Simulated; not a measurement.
HfTaN2: relaxation of cell and atoms with PBEsol+U

HfTaN2:

```
Ta Hf N
1.0
     1.58632    0.91586    5.13439
    -1.58632    0.91586    5.13439
     0.00000   -1.83172    5.13439
Ta Hf N
1 1 2
Cartesian
  0.0000 0.0000 7.7016
  0.0000 0.0000 0.0000
  0.0000 0.0000 11.5478
  0.0000 0.0000 3.8554
```

The cell comes from a database or a generator and needn't be the stable form of this composition.

```yaml
Program: an electronic-structure code
Task: relaxation of cell and atoms
Functional: PBEsol
Potentials_or_basis: built-in PAW
Cutoff: "420 eV (not typed: the program's choice for these potentials)"
k_mesh: 10 × 10 × 10
Occupations: fermi-dirac, width 0.05 eV
Spin: no spin polarisation
Hubbard_terms: Hf d U = 6 eV, Ta d U = 6 eV
Hubbard_projectors: ortho-atomic (the default)
Double_counting: fll (the default)
```

```json
{"Relaxed volume": "11.24 Å³/atom", "Relaxed cell": "a = 5.475 Å, b = 5.475 Å, c = 5.475 Å, α = 33.69°, β = 33.69°, γ = 33.69°", "Space group after relaxing (to 0.05 Å)": "R-3m (No. 166)", "Energy gained by relaxing": "3.6 meV/atom", "Ionic steps": "7", "Pressure after relaxing": "0.0 GPa", "Band gap on the k mesh": "none (metal or under the smearing width)"}
```

The path:
| step | energy change (eV) | largest force (eV/Å) | volume (Å³) |
| --- | --- | --- | --- |
| 1 | 0.0000 | 0.3704 | 44.76 |
| 2 | -0.0109 | 0.1720 | 44.91 |
| 3 | -0.0134 | 0.0452 | 44.80 |
| 4 | -0.0132 | 0.0076 | 45.07 |
| 5 | -0.0137 | 0.0013 | 44.97 |
| 6 | -0.0137 | 0.0003 | 44.97 |
| 7 | -0.0144 | 0.0002 | 44.97 |

Final structure:
```
Ta Hf N
1.0
     1.58630    0.91585    5.15916
    -1.58630    0.91585    5.15916
     0.00000   -1.83170    5.15916
Ta Hf N
1 1 2
Cartesian
  0.0000 0.0000 7.7387
  0.0000 0.0000 0.0000
  0.0000 0.0000 11.5663
  0.0000 0.0000 3.9112
```

Levels at points of the mesh, in eV from the Fermi level:
```csv
k point,band 20,band 21,band 22,band 23,band 24,band 25,band 26,band 27,band 28,band 29
"(0.00, 0.00, 0.00)",-6.57,-3.44,-3.44,-3.43,-1.25,-1.20,-1.20,1.14,1.71,1.71
"(0.00, 0.00, -0.50)",-6.27,-6.22,-5.59,-5.46,-1.93,-0.36,2.51,2.61,4.08,4.67
"(0.00, -0.50, -0.50)",-6.51,-6.27,-4.40,-4.26,-4.24,2.28,2.39,2.99,3.54,3.71
"(-0.50, -0.50, -0.50)",-5.57,-5.57,-5.24,-5.24,-0.96,-0.21,-0.21,0.71,1.58,1.58
```

Eigenvalues of the final occupation matrices:
```tsv
site	spin	trace	eigenvalues
site 1	1	1.91	0.26 0.26 0.46 0.46 0.48
site 2	1	1.31	0.25 0.25 0.25 0.28 0.28
```

Wall time 50 s on 2 threads of Arm Neoverse V1 (shared host), peak memory 0.58 GiB.

Caveat: the plane-wave basis is chosen anew once the cell has moved, so the energies of steps on either side of that aren't comparable; the pressure holds a Pulay correction of +0.5 GPa for the finite cutoff; U without spin polarisation on a metal has little footing; the PAW data sets come from PBE, with cores solved anew for the run's functional, which leaves a small shift of forces and pressure. The run has no spin-orbit coupling, so splittings on Hf, Ta are missing.
